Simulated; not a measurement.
# CH₄F₂MoO₂S: a spread of methods and bases, part 2 of 2

Gaussian basis; the settings change from run to run. Earlier steps stand in the parts before.

**7. SVWN5/def2-SVPD**

Set apart from the defaults: high accuracy.

The input, in.yaml:

```yaml
crystal:
  periodic: [false, false, false]
  atoms:
    - {symbol: C, position_ang: [0.905702, -1.386498, -0.805572]}
    - {symbol: O, position_ang: [-0.063627, -0.744696, -0.025864]}
    - {symbol: Mo, position_ang: [-0.469290, 1.027555, 0.315010]}
    - {symbol: O, position_ang: [-1.821473, 0.469378, 1.467070]}
    - {symbol: F, position_ang: [0.035711, 1.269397, -1.473012]}
    - {symbol: F, position_ang: [-1.487370, 2.541772, 0.001693]}
    - {symbol: S, position_ang: [1.175814, 1.636987, 1.437878]}
    - {symbol: H, position_ang: [0.995192, -0.878663, -1.770868]}
    - {symbol: H, position_ang: [1.872216, -1.350996, -0.290801]}
    - {symbol: H, position_ang: [0.605705, -2.424395, -0.962165]}
    - {symbol: H, position_ang: [-1.683081, -0.216740, 2.127329]}
basis:
  gaussian: {orbitals: def2-SVPD}
hamiltonian: {xc: {name: SVWN5}}
accuracy: high
output: {forces: true}
```

On the command line:

```
> dft run in.yaml --threads 4 --pin off --events-out ev --progress --plain --max-ram 11315MiB
```

The program printed, shortened:

```text
Functional definition: SVWN5
  name "SVWN5"
  cite "Dirac, Proc. Camb. Phil. Soc. 26, 376 (1930) doi:10.1017/S0305004100016108"
  cite "Slater, Phys. Rev. 81, 385 (1951) doi:10.1103/PhysRev.81.385"
  cite "Vosko, Wilk & Nusair, Can. J. Phys. 58, 1200 (1980) doi:10.1139/p80-159"
[...]
4125 factors; integrals over basis functions are off by at most 3.8e-9 eV
[...]
mean field -23203.01852103 eV, -852.6952030769 hartree, gradient 5.1e-8 eV, S^2 0.000000; 0 other end points of the search recorded, 0 dependent functions left out
[...]
reference -23203.01852648 eV, -852.6952032774 hartree; 37, 37 occupied and 168, 168 virtual orbitals, 4125 factors
Total energy: -23203.01852648 eV, -852.6952032774 hartree
Atom 0 at     0.905702    -1.386498    -0.805572 Å, force    -0.686625     0.322905     0.632551 eV/Å
Atom 1 at    -0.063627    -0.744696    -0.025864 Å, force     0.392691    -0.133946    -0.273786 eV/Å
Atom 2 at    -0.469290     1.027555     0.315010 Å, force    -0.671356    -0.147689    -0.296321 eV/Å
Atom 3 at    -1.821473     0.469378     1.467070 Å, force     0.007653     0.492039    -0.458312 eV/Å
Atom 4 at     0.035711     1.269397    -1.473012 Å, force     0.096839    -0.092377    -0.044842 eV/Å
Atom 5 at    -1.487370     2.541772     0.001693 Å, force    -0.026001     0.104770    -0.005055 eV/Å
Atom 6 at     1.175814     1.636987     1.437878 Å, force     0.488152     0.138508     0.298176 eV/Å
Atom 7 at     0.995192    -0.878663    -1.770868 Å, force     0.016032     0.370631    -0.550198 eV/Å
Atom 8 at     1.872216    -1.350996    -0.290801 Å, force     0.517772     0.044452     0.271868 eV/Å
Atom 9 at     0.605705    -2.424395    -0.962165 Å, force    -0.148372    -0.571287    -0.118600 eV/Å
Atom 10 at    -1.683081    -0.216740     2.127329 Å, force     0.013216    -0.528004     0.544518 eV/Å
Dipole moment:     0.273086    -0.768593     0.239583 e Å
```

Wall time 7.5 s (4 threads of Intel Xeon 6975P-C, shared host); peak memory 1.2 GiB.

Largest force 0.988 eV/Å, dipole 4.08 D.

**8. HSE06/def2-TZVPP**

Set apart from the defaults: charge +1, multiplicity 2.

Edit in.yaml of step 7 so:

```diff
@@ -15,5 +15,6 @@
 basis:
-  gaussian: {orbitals: def2-SVPD}
-hamiltonian: {xc: {name: SVWN5}}
-accuracy: high
+  gaussian: {orbitals: def2-TZVPP}
+total_charge: 1
+magnetization: {spin_polarized: true, initial_magnetization: 1}
+hamiltonian: {xc: {name: HSE06}}
 output: {forces: true}
```

The command is unchanged.

The program printed:

```text
Functional definition: HSE06
  name "HSE06"
  cite "Heyd, Scuseria & Ernzerhof, J. Chem. Phys. 118, 8207 (2003) doi:10.1063/1.1564060"
  cite "Krukau, Vydrov, Izmaylov & Scuseria, J. Chem. Phys. 125, 224106 (2006) doi:10.1063/1.2404663"
  cite "Heyd & Scuseria, J. Chem. Phys. 120, 7274 (2004) doi:10.1063/1.1668634"
  cite "Ernzerhof & Perdew, J. Chem. Phys. 109, 3313 (1998) doi:10.1063/1.476928"
  cite "Perdew, Burke & Ernzerhof, Phys. Rev. Lett. 77, 3865 (1996) doi:10.1103/PhysRevLett.77.3865"
  parent pbe
  parameter a = 0.25
  parameter omega = 0.11/bohr
  # The whole range is PBE's own exchange, as in plane waves. The composition of these papers is wPBEh.
  exchange = pbe_x - a*pbe_x_sr(omega) + a*exact_x_sr(omega)
  correlation = pbe_c
1714 factors; their error is unknown
121 factors; integrals over basis functions are off by at most 7.8e-7 eV
mean field evaluation 1: about -23278.1133 eV, gradient 8.6e1 eV
mean field evaluation 2: about -22954.2057 eV, gradient 2.6e2 eV
mean field evaluation 4: about -23287.5909 eV, gradient 6.8e1 eV
mean field evaluation 8: about -23305.3305 eV, gradient 7.4e0 eV
mean field evaluation 16: about -23305.5988 eV, gradient 1.0e-1 eV
mean field evaluation 32: about -23305.7045 eV, gradient 3.1e-4 eV
mean field -23305.70454100 eV, -856.4688447080 hartree, gradient 1.2e-5 eV, S^2 0.801001; 7 other end points of the search recorded, 0 dependent functions left out
the calculation of the forces begins
reference -23305.70459846 eV, -856.4688468193 hartree; 37, 36 occupied and 272, 273 virtual orbitals, 1714 factors
Total energy: -23305.70459846 eV, -856.4688468193 hartree
Atom 0 at     0.905702    -1.386498    -0.805572 Å, force    -0.502774    -0.719817    -0.622293 eV/Å
Atom 1 at    -0.063627    -0.744696    -0.025864 Å, force     1.302942    -0.389399     0.620467 eV/Å
Atom 2 at    -0.469290     1.027555     0.315010 Å, force    -4.104502     1.536769    -2.066727 eV/Å
Atom 3 at    -1.821473     0.469378     1.467070 Å, force     1.083609     0.262001    -0.879358 eV/Å
Atom 4 at     0.035711     1.269397    -1.473012 Å, force    -0.197367    -0.361879     0.953761 eV/Å
Atom 5 at    -1.487370     2.541772     0.001693 Å, force     0.890701    -0.828097     0.385051 eV/Å
Atom 6 at     1.175814     1.636987     1.437878 Å, force     1.574910     0.261422     1.167467 eV/Å
Atom 7 at     0.995192    -0.878663    -1.770868 Å, force     0.124149     0.191778    -0.018051 eV/Å
Atom 8 at     1.872216    -1.350996    -0.290801 Å, force     0.019748     0.149296     0.092614 eV/Å
Atom 9 at     0.605705    -2.424395    -0.962165 Å, force     0.003898     0.071538     0.104764 eV/Å
Atom 10 at    -1.683081    -0.216740     2.127329 Å, force    -0.195314    -0.173611     0.262304 eV/Å
Dipole moment:     0.786061    -0.982776     0.449872 e Å
```

Wall time 24 s (4 threads of Intel Xeon 6975P-C, shared host); peak memory 1.5 GiB.

Largest force 4.846 eV/Å, ⟨S²⟩ 0.801.

**9. wB97X-V/def2-TZVP**

Set apart from the defaults: atoms shaken by 0.15 Å, a grid of angular degree 47, high accuracy, the search for lower states set to full.

The input, in.yaml:

```yaml
crystal:
  periodic: [false, false, false]
  atoms:
    - {symbol: C, position_ang: [0.797704, -1.459558, -0.946569]}
    - {symbol: O, position_ang: [-0.000714, -0.626238, 0.206055]}
    - {symbol: Mo, position_ang: [-0.355857, 0.952871, 0.352792]}
    - {symbol: O, position_ang: [-1.579009, 0.287924, 1.393738]}
    - {symbol: F, position_ang: [0.257067, 1.019017, -1.575549]}
    - {symbol: F, position_ang: [-1.589463, 2.546382, -0.073438]}
    - {symbol: S, position_ang: [1.301966, 1.634591, 1.353307]}
    - {symbol: H, position_ang: [0.928831, -1.100488, -1.733968]}
    - {symbol: H, position_ang: [1.737711, -1.548699, -0.223912]}
    - {symbol: H, position_ang: [0.816167, -2.290443, -0.818863]}
    - {symbol: H, position_ang: [-1.600085, -0.008022, 2.280418]}
basis:
  gaussian: {orbitals: def2-TZVP, final_grid: {core_spheres: 20, valence_spheres: 16, degree: 47}}
hamiltonian: {xc: {name: wB97X-V}}
accuracy: high
scf: {lower_state_search: full}
output: {forces: true}
```

The command is unchanged.

The program printed, shortened:

```text
Functional definition: wB97X-V
  name "wB97X-V"
  cite "Mardirossian & Head-Gordon, Phys. Chem. Chem. Phys. 16, 9904 (2014) doi:10.1039/C3CP54374A"
  cite "Becke, J. Chem. Phys. 107, 8554 (1997) doi:10.1063/1.475007"
  cite "Vydrov & Van Voorhis, J. Chem. Phys. 133, 244103 (2010) doi:10.1063/1.3521275"
[...]
      + integral(e_c_pw_opposite_spin*poly(b97_u_opposite, cos0, cos1)) + vv10(b, c)
4640 factors; integrals over basis functions are off by at most 1.2e-7 eV
546 factors; integrals over basis functions are off by at most 2.2e-9 eV
[...]
mean field -23317.60093665 eV, -856.9060291842 hartree, gradient 2.3e-8 eV, S^2 0.000000; 3 other end points of the search recorded, 0 dependent functions left out
[...]
reference -23317.60093631 eV, -856.9060291718 hartree; 37, 37 occupied and 219, 219 virtual orbitals, 4640 factors
Total energy: -23317.60093631 eV, -856.9060291718 hartree
[...]
Atom 1 at    -0.000714    -0.626238     0.206055 Å, force     3.927223   -12.099258    -5.812428 eV/Å
Atom 2 at    -0.355857     0.952871     0.352792 Å, force    -1.106117    11.871847    -4.167200 eV/Å
Atom 3 at    -1.579009     0.287924     1.393738 Å, force    -3.815451     0.377380     2.371916 eV/Å
Atom 4 at     0.257067     1.019017    -1.575549 Å, force    -0.921061     0.289032     1.779780 eV/Å
Atom 5 at    -1.589463     2.546382    -0.073438 Å, force     1.844161    -2.295967     0.348114 eV/Å
Atom 6 at     1.301966     1.634591     1.353307 Å, force     0.649162     0.626883     0.833222 eV/Å
Atom 7 at     0.928831    -1.100488    -1.733968 Å, force     1.378311     6.552641   -12.080760 eV/Å
Atom 8 at     1.737711    -1.548699    -0.223912 Å, force    -0.371028     1.721670    -1.987299 eV/Å
Atom 9 at     0.816167    -2.290443    -0.818863 Å, force    -3.135345   -18.419077     2.040668 eV/Å
Atom 10 at    -1.600085    -0.008022     2.280418 Å, force    -0.180004    -0.448406     1.465958 eV/Å
Dipole moment:     0.391332    -1.328976     0.511863 e Å
```

Wall time 78 s (4 threads of Intel Xeon 6975P-C, shared host); peak memory 2.4 GiB.

Largest force 19.341 eV/Å, dipole 7.09 D.

**10. PBE0-DH/cc-pVTZ-DK**

This run has multiplicity 3, the search for lower states set to off.

The input, in.yaml:

```yaml
crystal:
  periodic: [false, false, false]
  atoms:
    - {symbol: C, position_ang: [0.905702, -1.386498, -0.805572]}
    - {symbol: O, position_ang: [-0.063627, -0.744696, -0.025864]}
    - {symbol: Mo, position_ang: [-0.469290, 1.027555, 0.315010]}
    - {symbol: O, position_ang: [-1.821473, 0.469378, 1.467070]}
    - {symbol: F, position_ang: [0.035711, 1.269397, -1.473012]}
    - {symbol: F, position_ang: [-1.487370, 2.541772, 0.001693]}
    - {symbol: S, position_ang: [1.175814, 1.636987, 1.437878]}
    - {symbol: H, position_ang: [0.995192, -0.878663, -1.770868]}
    - {symbol: H, position_ang: [1.872216, -1.350996, -0.290801]}
    - {symbol: H, position_ang: [0.605705, -2.424395, -0.962165]}
    - {symbol: H, position_ang: [-1.683081, -0.216740, 2.127329]}
basis:
  gaussian: {orbitals: cc-pVTZ-DK}
magnetization: {spin_polarized: true, initial_magnetization: 2}
hamiltonian: {xc: {name: PBE0-DH}}
scf: {lower_state_search: off}
```

Same command.

The program printed, shortened:

```text
Functional definition: PBE0-DH
  name "PBE0-DH"
  cite "Brémond & Adamo, J. Chem. Phys. 135, 024106 (2011) doi:10.1063/1.3604569"
  cite "Perdew, Burke & Ernzerhof, Phys. Rev. Lett. 77, 3865 (1996) doi:10.1103/PhysRevLett.77.3865"
[...]
2000 factors; integrals over basis functions are off by at most 1.1e-3 eV
[...]
mean field -131637.28522676 eV, -4837.5810051269 hartree, gradient 8.0e-6 eV, S^2 2.020553; 0 other end points of the search recorded, 0 dependent functions left out
24 core orbitals not correlated: weight in the atoms' cores, before any rotation towards them, 1.000 or more for the frozen orbitals, at most 0.000 for the correlated occupied ones
reference -131637.28526312 eV, -4837.5810064629 hartree; 28, 26 occupied and 265, 267 virtual orbitals, 2000 factors
second order -63.10132728 eV of doubles, -0.00000000 eV of singles
Total energy: -131645.17292903 eV, -4837.8708728386 hartree
Relativity: scalar
Checks for a lower state left out: stability, starts, cluster_reference, orbital_swaps, neighbouring_geometries, increment
```

Wall time 25 s (4 threads of Intel Xeon 6975P-C, shared host); peak memory 1.4 GiB.

⟨S²⟩ 2.021.

**11. The runs in one table**

```
              level  charge  multiplicity               geometry  functions  energy (eV)   time
    SVWN5/def2-SVPD       0             1                 shaken        205   -23197.338  1.4 s
   wB97X/def2-TZVPD       0             1  relaxed, point charge        319   -23328.130    9 s
wB97X-V/def2-mTZVPP       0             1                relaxed        195   -23323.278  4.7 s
  revPBE/cc-pVTZ-DK       0             3                 scaled        317  -131662.829   62 s
   PBE/x2c-TZVPPall       0             1                relaxed        332  -131654.264  4.5 s
    SVWN5/def2-SVPD       0             1                relaxed        205   -23203.019  7.5 s
   HSE06/def2-TZVPP       1             2                relaxed        309   -23305.705   24 s
  wB97X-V/def2-TZVP       0             1                 shaken        256   -23317.601   78 s
 PBE0-DH/cc-pVTZ-DK       0             3                relaxed        317  -131645.173   25 s
```

**12. Summary of results**

This closing draws on all 2 parts.

| quantity | value |
| --- | --- |
| runs | 9 |
| quickest | SVWN5/def2-SVPD, 1.4 s |
| slowest | wB97X-V/def2-TZVP, 78 s |
| spread of total energies, same state and geometry | 108451.2 eV |
| dipole, same state and geometry | 3.93 to 4.08 D |

What this shows: wB97X-V/def2-TZVP took 54 times as long as SVWN5/def2-SVPD. The jobs differ in tasks and options as well as level. Total energies at one charge and spin differ by 108451 eV between levels, so only differences within one level mean anything. Some of these runs are scalar-relativistic and others not, which shifts the totals of all-electron atoms past neon by several eV an atom and more; core potentials, where a basis has them, take the core out of the total altogether. At the PBE0-D4/def2-TZVP geometry and in the same state, the sound runs without point charges leave forces up to 0.99 eV/Å (PBE/x2c-TZVPPall), against 19.3 eV/Å where the atoms were moved.
